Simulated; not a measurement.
# CH5InO3: a spread of methods and bases

How do the results and run time of CH5InO3 respond when the settings are drawn wide?

The runs use an electronic-structure code, Gaussian basis; the settings change from run to run.

## Step 1: The geometry

The structure was relaxed beforehand with PBE0-D4 in a triple-zeta def2 set. In takes a core potential in def2 sets; no spin-orbit term is included.

SMILES `C[O][In]([OH])[OH]`, 10 atoms, charge 0, spin multiplicity 1.

Atoms are counted from 1 here; the program's logs count them from 0.

Bond lengths: C1–O2 1.405 Å, C1–H6 1.095 Å, C1–H7 1.099 Å, C1–H8 1.099 Å, O2–In3 1.972 Å, In3–O4 1.964 Å, In3–O5 1.984 Å, O4–H9 0.961 Å, O5–H10 0.960 Å. Angles: O2–C1–H6 108.1°, O2–C1–H7 113.0°, O2–C1–H8 112.9°, H6–C1–H7 107.3°, H6–C1–H8 107.4°, H7–C1–H8 107.9°, C1–O2–In3 121.2°, O2–In3–O4 120.2°, O2–In3–O5 121.2°, O4–In3–O5 118.5°, In3–O4–H9 111.2°, In3–O5–H10 112.9°.

As a file:

```mol
CH5InO3
  3D, bonds by distance, orders not assigned

 10  9  0  0  0  0  0  0  0  0999 V2000
    0.5529   -1.7206   -0.4928 C   0  0
    0.5595   -0.9190    0.6609 O   0  0
   -0.1846    0.9072    0.6408 In  0  0
   -0.1698    1.9995    2.2728 O   0  0
   -0.9579    1.6841   -1.0124 O   0  0
    1.0328   -2.6734   -0.2474 H   0  0
    1.1137   -1.2767   -1.3271 H   0  0
   -0.4612   -1.9465   -0.8506 H   0  0
   -0.5611    2.8632    2.1157 H   0  0
   -0.9242    1.0821   -1.7600 H   0  0
  1  2  8  0
  2  3  8  0
  3  4  8  0
  3  5  8  0
  1  6  8  0
  1  7  8  0
  1  8  8  0
  4  9  8  0
  5 10  8  0
M  END
```

## Step 2: PBE/def2-TZVPD

Options: a grid of angular degree 23.

in.yaml

```yaml
crystal:
  periodic: [false, false, false]
  atoms:
    - {symbol: C, position_ang: [0.552881, -1.720556, -0.492808]}
    - {symbol: O, position_ang: [0.559451, -0.919016, 0.660857]}
    - {symbol: In, position_ang: [-0.184631, 0.907241, 0.640758]}
    - {symbol: O, position_ang: [-0.169791, 1.999538, 2.272844]}
    - {symbol: O, position_ang: [-0.957868, 1.684082, -1.012431]}
    - {symbol: H, position_ang: [1.032805, -2.673438, -0.247365]}
    - {symbol: H, position_ang: [1.113696, -1.276702, -1.327077]}
    - {symbol: H, position_ang: [-0.461164, -1.946456, -0.850557]}
    - {symbol: H, position_ang: [-0.561130, 2.863191, 2.115740]}
    - {symbol: H, position_ang: [-0.924239, 1.082115, -1.759960]}
basis:
  gaussian: {orbitals: def2-TZVPD, final_grid: {core_spheres: 8, valence_spheres: 7, degree: 23}}
hamiltonian: {xc: {name: PBE}}
output: {forces: true}
```

Launch:

```sh
> dft run in.yaml --threads 4 --pin off --events-out ev --progress --plain --max-ram 10444MiB
```

The program printed (excerpt; [...] marks lines left out):

```text
Functional definition: PBE
  name "PBE"
  cite "Perdew, Burke & Ernzerhof, Phys. Rev. Lett. 77, 3865 (1996) doi:10.1103/PhysRevLett.77.3865"
  parent pbe
[...]
1412 factors; their error is unknown
[...]
mean field -12429.67266428 eV, -456.7820452776 hartree, gradient 1.6e-5 eV, S^2 0.000000; 0 other end points of the search recorded, 0 dependent functions left out
[...]
reference -12429.67272088 eV, -456.7820473576 hartree; 28, 28 occupied and 230, 230 virtual orbitals, 1412 factors
Total energy: -12429.67272088 eV, -456.7820473576 hartree
Atom 0 at     0.552881    -1.720556    -0.492808 Å, force    -0.039514    -0.110111    -0.277433 eV/Å
Atom 1 at     0.559451    -0.919016     0.660857 Å, force     0.252656    -0.232669     0.547950 eV/Å
Atom 2 at    -0.184631     0.907241     0.640758 Å, force    -0.003712    -0.002090    -0.010090 eV/Å
Atom 3 at    -0.169791     1.999538     2.272844 Å, force     0.263918    -0.245544     0.590689 eV/Å
Atom 4 at    -0.957868     1.684082    -1.012431 Å, force    -0.271229     0.652732    -0.028339 eV/Å
Atom 5 at     1.032805    -2.673438    -0.247365 Å, force     0.119416    -0.224380     0.076391 eV/Å
Atom 6 at     1.113696    -1.276702    -1.327077 Å, force     0.128793     0.080075    -0.207919 eV/Å
Atom 7 at    -0.461164    -1.946456    -0.850557 Å, force    -0.225987    -0.066172    -0.102428 eV/Å
Atom 8 at    -0.561130     2.863191     2.115740 Å, force    -0.249340     0.539452    -0.115470 eV/Å
Atom 9 at    -0.924239     1.082115    -1.759960 Å, force     0.024998    -0.391293    -0.473351 eV/Å
Dipole moment:    -0.064585    -0.094942    -0.362036 e Å
```

Wall time 1.3 s (4 threads of Intel Xeon 6975P-C, shared host).

Largest force 0.707 eV/Å, dipole 1.82 D.

## Step 3: RPBE/def2-TZVPP

This run has atoms shaken by 0.03 Å.

in.yaml

```yaml
crystal:
  periodic: [false, false, false]
  atoms:
    - {symbol: C, position_ang: [0.538079, -1.692891, -0.535035]}
    - {symbol: O, position_ang: [0.581504, -0.927897, 0.657854]}
    - {symbol: In, position_ang: [-0.209487, 0.902874, 0.653510]}
    - {symbol: O, position_ang: [-0.187319, 2.019534, 2.332900]}
    - {symbol: O, position_ang: [-0.957019, 1.684552, -1.014508]}
    - {symbol: H, position_ang: [1.033129, -2.687213, -0.249798]}
    - {symbol: H, position_ang: [1.102475, -1.282463, -1.341393]}
    - {symbol: H, position_ang: [-0.458707, -1.907978, -0.884424]}
    - {symbol: H, position_ang: [-0.543943, 2.885425, 2.102675]}
    - {symbol: H, position_ang: [-0.991689, 1.029565, -1.777529]}
basis:
  gaussian: {orbitals: def2-TZVPP}
hamiltonian: {xc: {name: RPBE}}
output: {forces: true}
```

The command is unchanged.

The program printed (excerpt; [...] marks lines left out):

```text
Functional definition: RPBE
  name "RPBE"
  cite "Hammer, Hansen & Nørskov, Phys. Rev. B 59, 7413 (1999) doi:10.1103/PhysRevB.59.7413"
  cite "Perdew, Burke & Ernzerhof, Phys. Rev. Lett. 77, 3865 (1996) doi:10.1103/PhysRevLett.77.3865"
[...]
1316 factors; their error is unknown
[...]
mean field -12438.84787768 eV, -457.1192281507 hartree, gradient 1.8e-5 eV, S^2 0.000000; 0 other end points of the search recorded, 0 dependent functions left out
[...]
reference -12438.84794693 eV, -457.1192306959 hartree; 28, 28 occupied and 216, 216 virtual orbitals, 1316 factors
Total energy: -12438.84794693 eV, -457.1192306959 hartree
Atom 0 at     0.538079    -1.692891    -0.535035 Å, force     0.835273    -1.814315     1.433339 eV/Å
Atom 1 at     0.581504    -0.927897     0.657854 Å, force     0.052775     0.031476     0.277592 eV/Å
Atom 2 at    -0.209487     0.902874     0.653510 Å, force     0.146476     0.178922     0.654545 eV/Å
Atom 3 at    -0.187319     2.019534     2.332900 Å, force     0.136585    -0.408011    -0.061075 eV/Å
Atom 4 at    -0.957019     1.684552    -1.014508 Å, force    -0.412238    -0.583365    -1.783053 eV/Å
Atom 5 at     1.033129    -2.687213    -0.249798 Å, force    -0.554329     0.840561    -0.518926 eV/Å
Atom 6 at     1.102475    -1.282463    -1.341393 Å, force     0.719894     0.605849    -0.955346 eV/Å
Atom 7 at    -0.458707    -1.907978    -0.884424 Å, force    -0.864684    -0.192805    -0.234748 eV/Å
Atom 8 at    -0.543943     2.885425     2.102675 Å, force    -0.160455     0.388566    -0.027603 eV/Å
Atom 9 at    -0.991689     1.029565    -1.777529 Å, force     0.100705     0.953123     1.215275 eV/Å
Dipole moment:    -0.109684    -0.095646    -0.417345 e Å
```

It took 1.3 s on 4 threads of Intel Xeon 6975P-C, shared host.

Largest force 2.458 eV/Å, dipole 2.12 D.

## Step 4: r2SCAN0/x2c-TZVPPall

Options: D3(BJ) dispersion.

in.yaml

```yaml
crystal:
  periodic: [false, false, false]
  atoms:
    - {symbol: C, position_ang: [0.552881, -1.720556, -0.492808]}
    - {symbol: O, position_ang: [0.559451, -0.919016, 0.660857]}
    - {symbol: In, position_ang: [-0.184631, 0.907241, 0.640758]}
    - {symbol: O, position_ang: [-0.169791, 1.999538, 2.272844]}
    - {symbol: O, position_ang: [-0.957868, 1.684082, -1.012431]}
    - {symbol: H, position_ang: [1.032805, -2.673438, -0.247365]}
    - {symbol: H, position_ang: [1.113696, -1.276702, -1.327077]}
    - {symbol: H, position_ang: [-0.461164, -1.946456, -0.850557]}
    - {symbol: H, position_ang: [-0.561130, 2.863191, 2.115740]}
    - {symbol: H, position_ang: [-0.924239, 1.082115, -1.759960]}
basis:
  gaussian: {orbitals: x2c-TZVPPall}
hamiltonian: {xc: {name: r2SCAN0}, dispersion: d3bj}
```

The command is unchanged.

The program printed (excerpt; [...] marks lines left out):

```text
Warning: the engine holds no damping parameters fitted to this dispersion correction and functional, so the run takes those fitted to r2scan0 beside the three-body term, which d3bj leaves out (hamiltonian.dispersion, under Limitations)
Functional definition: r2SCAN0
  name "r2SCAN0"
  cite "Bursch, Neugebauer, Ehlert & Grimme, J. Chem. Phys. 156, 134105 (2022) doi:10.1063/5.0086040"
  cite "Furness, Kaplan, Ning, Perdew & Sun, J. Phys. Chem. Lett. 11, 8208 (2020) doi:10.1021/acs.jpclett.0c02405"
  cite "Furness, Kaplan, Ning, Perdew & Sun, J. Phys. Chem. Lett. 11, 9248 (2020) doi:10.1021/acs.jpclett.0c03077"
  parent r2scan
[...]
1610 factors; their error is unknown
[...]
mean field -167294.93233947 eV, -6147.9753668974 hartree, gradient 3.0e-5 eV, S^2 0.000000; 0 other end points of the search recorded, 0 dependent functions left out
reference -167294.93235069 eV, -6147.9753673101 hartree; 42, 42 occupied and 212, 212 virtual orbitals, 1610 factors
Total energy: -167294.98653725 eV, -6147.9773586293 hartree
Relativity: scalar
```

Wall time 2.9 s (4 threads of Intel Xeon 6975P-C, shared host); peak memory 0.63 GiB.

## Step 5: BHLYP/x2c-TZVPPall

Options: charge +1, multiplicity 2, D3(BJ) with three-body dispersion, relativity set to none.

Changes to in.yaml since step 4:

```diff
@@ -15,2 +15,4 @@
   gaussian: {orbitals: x2c-TZVPPall}
-hamiltonian: {xc: {name: r2SCAN0}, dispersion: d3bj}
+total_charge: 1
+magnetization: {spin_polarized: true, initial_magnetization: 1}
+hamiltonian: {xc: {name: BHLYP}, dispersion: d3bjatm, pseudopotentials: {relativity: none}}
```

Launched as before.

The program printed (excerpt; [...] marks lines left out):

```text
Functional definition: BHLYP
  name "BHLYP"
  cite "Becke, J. Chem. Phys. 98, 1372 (1993) doi:10.1063/1.464304"
  cite "Becke, Phys. Rev. A 38, 3098 (1988) doi:10.1103/PhysRevA.38.3098"
  cite "Lee, Yang & Parr, Phys. Rev. B 37, 785 (1988) doi:10.1103/PhysRevB.37.785"
[...]
1777 factors; their error is unknown
[...]
mean field -160634.75678635 eV, -5903.2184297496 hartree, gradient 1.2e-5 eV, S^2 0.757362; 2 other end points of the search recorded, 0 dependent functions left out
reference -160634.75696554 eV, -5903.2184363348 hartree; 42, 41 occupied and 212, 213 virtual orbitals, 1777 factors
WARN: the results are in doubt because the basis set is contracted for relativity, which is off
Total energy: -160635.00197157 eV, -5903.2274401402 hartree
In doubt: the basis set is contracted for relativity, which is off
```

Run time: 15 s. Hardware: 4 threads of Intel Xeon 6975P-C, shared host; peak memory 1.7 GiB.

⟨S²⟩ 0.757. The log holds a warning on this run.

## Step 6: r2SCAN/def2-TZVP

Options: D4 dispersion, high accuracy, the search for lower states set to off.

Changes to in.yaml since step 5:

```diff
@@ -14,5 +14,6 @@
 basis:
-  gaussian: {orbitals: x2c-TZVPPall}
-total_charge: 1
-magnetization: {spin_polarized: true, initial_magnetization: 1}
-hamiltonian: {xc: {name: BHLYP}, dispersion: d3bjatm, pseudopotentials: {relativity: none}}
+  gaussian: {orbitals: def2-TZVP}
+hamiltonian: {xc: {name: r2SCAN}, dispersion: d4}
+accuracy: high
+scf: {lower_state_search: off}
+output: {forces: true}
```

Launched as before.

The program printed (excerpt; [...] marks lines left out):

```text
Functional definition: r2SCAN
  name "r2SCAN"
  cite "Furness, Kaplan, Ning, Perdew & Sun, J. Phys. Chem. Lett. 11, 8208 (2020) doi:10.1021/acs.jpclett.0c02405"
  cite "Furness, Kaplan, Ning, Perdew & Sun, J. Phys. Chem. Lett. 11, 9248 (2020) doi:10.1021/acs.jpclett.0c03077"
  parent r2scan
[...]
3874 factors; integrals over basis functions are off by at most 2.1e-8 eV
[...]
mean field -12435.67356151 eV, -457.0025741834 hartree, gradient 8.1e-9 eV, S^2 0.000000; 0 other end points of the search recorded, 0 dependent functions left out
[...]
reference -12435.67356333 eV, -457.0025742502 hartree; 28, 28 occupied and 176, 176 virtual orbitals, 3874 factors
Total energy: -12435.71559376 eV, -457.0041188398 hartree
Atom 0 at     0.552881    -1.720556    -0.492808 Å, force    -0.017860    -0.144755    -0.264744 eV/Å
Atom 1 at     0.559451    -0.919016     0.660857 Å, force     0.087540     0.001372     0.305803 eV/Å
Atom 2 at    -0.184631     0.907241     0.640758 Å, force    -0.003228    -0.001653    -0.010343 eV/Å
Atom 3 at    -0.169791     1.999538     2.272844 Å, force     0.086576    -0.091216     0.177786 eV/Å
Atom 4 at    -0.957868     1.684082    -1.012431 Å, force    -0.089455     0.215326    -0.010777 eV/Å
Atom 5 at     1.032805    -2.673438    -0.247365 Å, force     0.009174    -0.008321     0.018985 eV/Å
Atom 6 at     1.113696    -1.276702    -1.327077 Å, force     0.014862     0.013629    -0.021213 eV/Å
Atom 7 at    -0.461164    -1.946456    -0.850557 Å, force    -0.027318    -0.004166    -0.008728 eV/Å
Atom 8 at    -0.561130     2.863191     2.115740 Å, force    -0.077733     0.152297    -0.058855 eV/Å
Atom 9 at    -0.924239     1.082115    -1.759960 Å, force     0.017441    -0.132512    -0.127912 eV/Å
Dipole moment:    -0.076417    -0.088110    -0.394292 e Å
Checks for a lower state left out: stability, starts, cluster_reference, orbital_swaps, neighbouring_geometries, increment
```

It took 7 s on 4 threads of Intel Xeon 6975P-C, shared host; peak memory 0.83 GiB.

Largest force 0.318 eV/Å, dipole 1.97 D.

[end of part 1 of 2]
